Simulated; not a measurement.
The system is Tl2S.

```
Tl S
1.0
     4.05000    0.00000    0.00000
    -2.02500    3.50740    0.00000
     0.00000    0.00000    6.06333
Tl S
2 1
Direct
  0.66667 0.33333 0.27420
  0.33333 0.66667 0.72580
  0.00000 0.00000 0.00000
```

The cell comes from a database or a generator and needn't be the stable form of this composition.

```yaml
Program: an electronic-structure code
Task: relaxation of cell and atoms
Functional: RPBE
Potentials_or_basis: built-in PAW
Cutoff: "420 eV (not typed: the program's choice for these potentials)"
k_mesh: 8 × 8 × 5
Occupations: fermi-dirac, width 0.05 eV
Spin: no spin polarisation
```

At the start: volume 28.71 Å³/atom.

Q: How do energy, volume and symmetry change on relaxing?

A: It ends after 20 steps and the volume is 47.30 Å³/atom (+64.7 %); space group P-3m1 (No. 164, to 0.05 Å).

Step by step:
```
step  energy change (eV)  largest force (eV/Å)  volume (Å³)
   1              0.0000                0.2058        86.13
   2             -0.2541                0.0648        98.36
   3             -0.3121                0.1917       108.51
   4             -0.3270                0.0465       113.27
   5             -0.3311                0.0160       113.79
   6             -0.3370                0.0080       117.21
   7             -0.3374                0.0003       116.12
   8             -0.3468                0.0017       116.12
   9             -0.3501                0.0054       118.02
  10             -0.3564                0.0033       122.40
  11             -0.3603                0.0002       126.70
  12             -0.3609                0.0203       131.34
  13             -0.3612                0.0015       130.68
  14             -0.3613                0.0026       130.20
  15             -0.3639                0.0020       130.20
  16             -0.3647                0.0013       131.98
  17             -0.3658                0.0100       136.36
  18             -0.3661                0.0129       140.89
  19             -0.3661                0.0001       141.89
  20             -0.3673                0.0003       141.89
```

Final structure:
```
Tl S
1.0
     4.35630    0.00000    0.00000
    -2.17815    3.77267    0.00000
     0.00000    0.00000    8.63356
Tl S
2 1
Direct
  0.66667 0.33333 0.19366
  0.33333 0.66667 0.80634
  0.00000 0.00000 0.00000
```

Caveat: the volume moved by over 15 %; the plane-wave basis is chosen anew once the cell has moved, so the energies of steps on either side of that aren't comparable; this functional lacks dispersion, which binds the layers, so the pressure and a relaxed spacing across them are unreliable, and here the layers came unbound; the PAW data sets come from PBE, with cores solved anew for the run's functional, which leaves a small shift of forces and pressure.

Cost: the RPBE cell relaxation behind this (3 atoms in its input) needed 45 s (wall time) on 2 threads of Arm Neoverse V2, with a peak memory of 0.44 GiB. The command was `dft run input.yaml --threads 2 --pin off --max-ram 5632MiB --backend cpu --events-out ev --progress --plain --runs-dir out`. The host was shared, so the time is rough. The program was a development build.
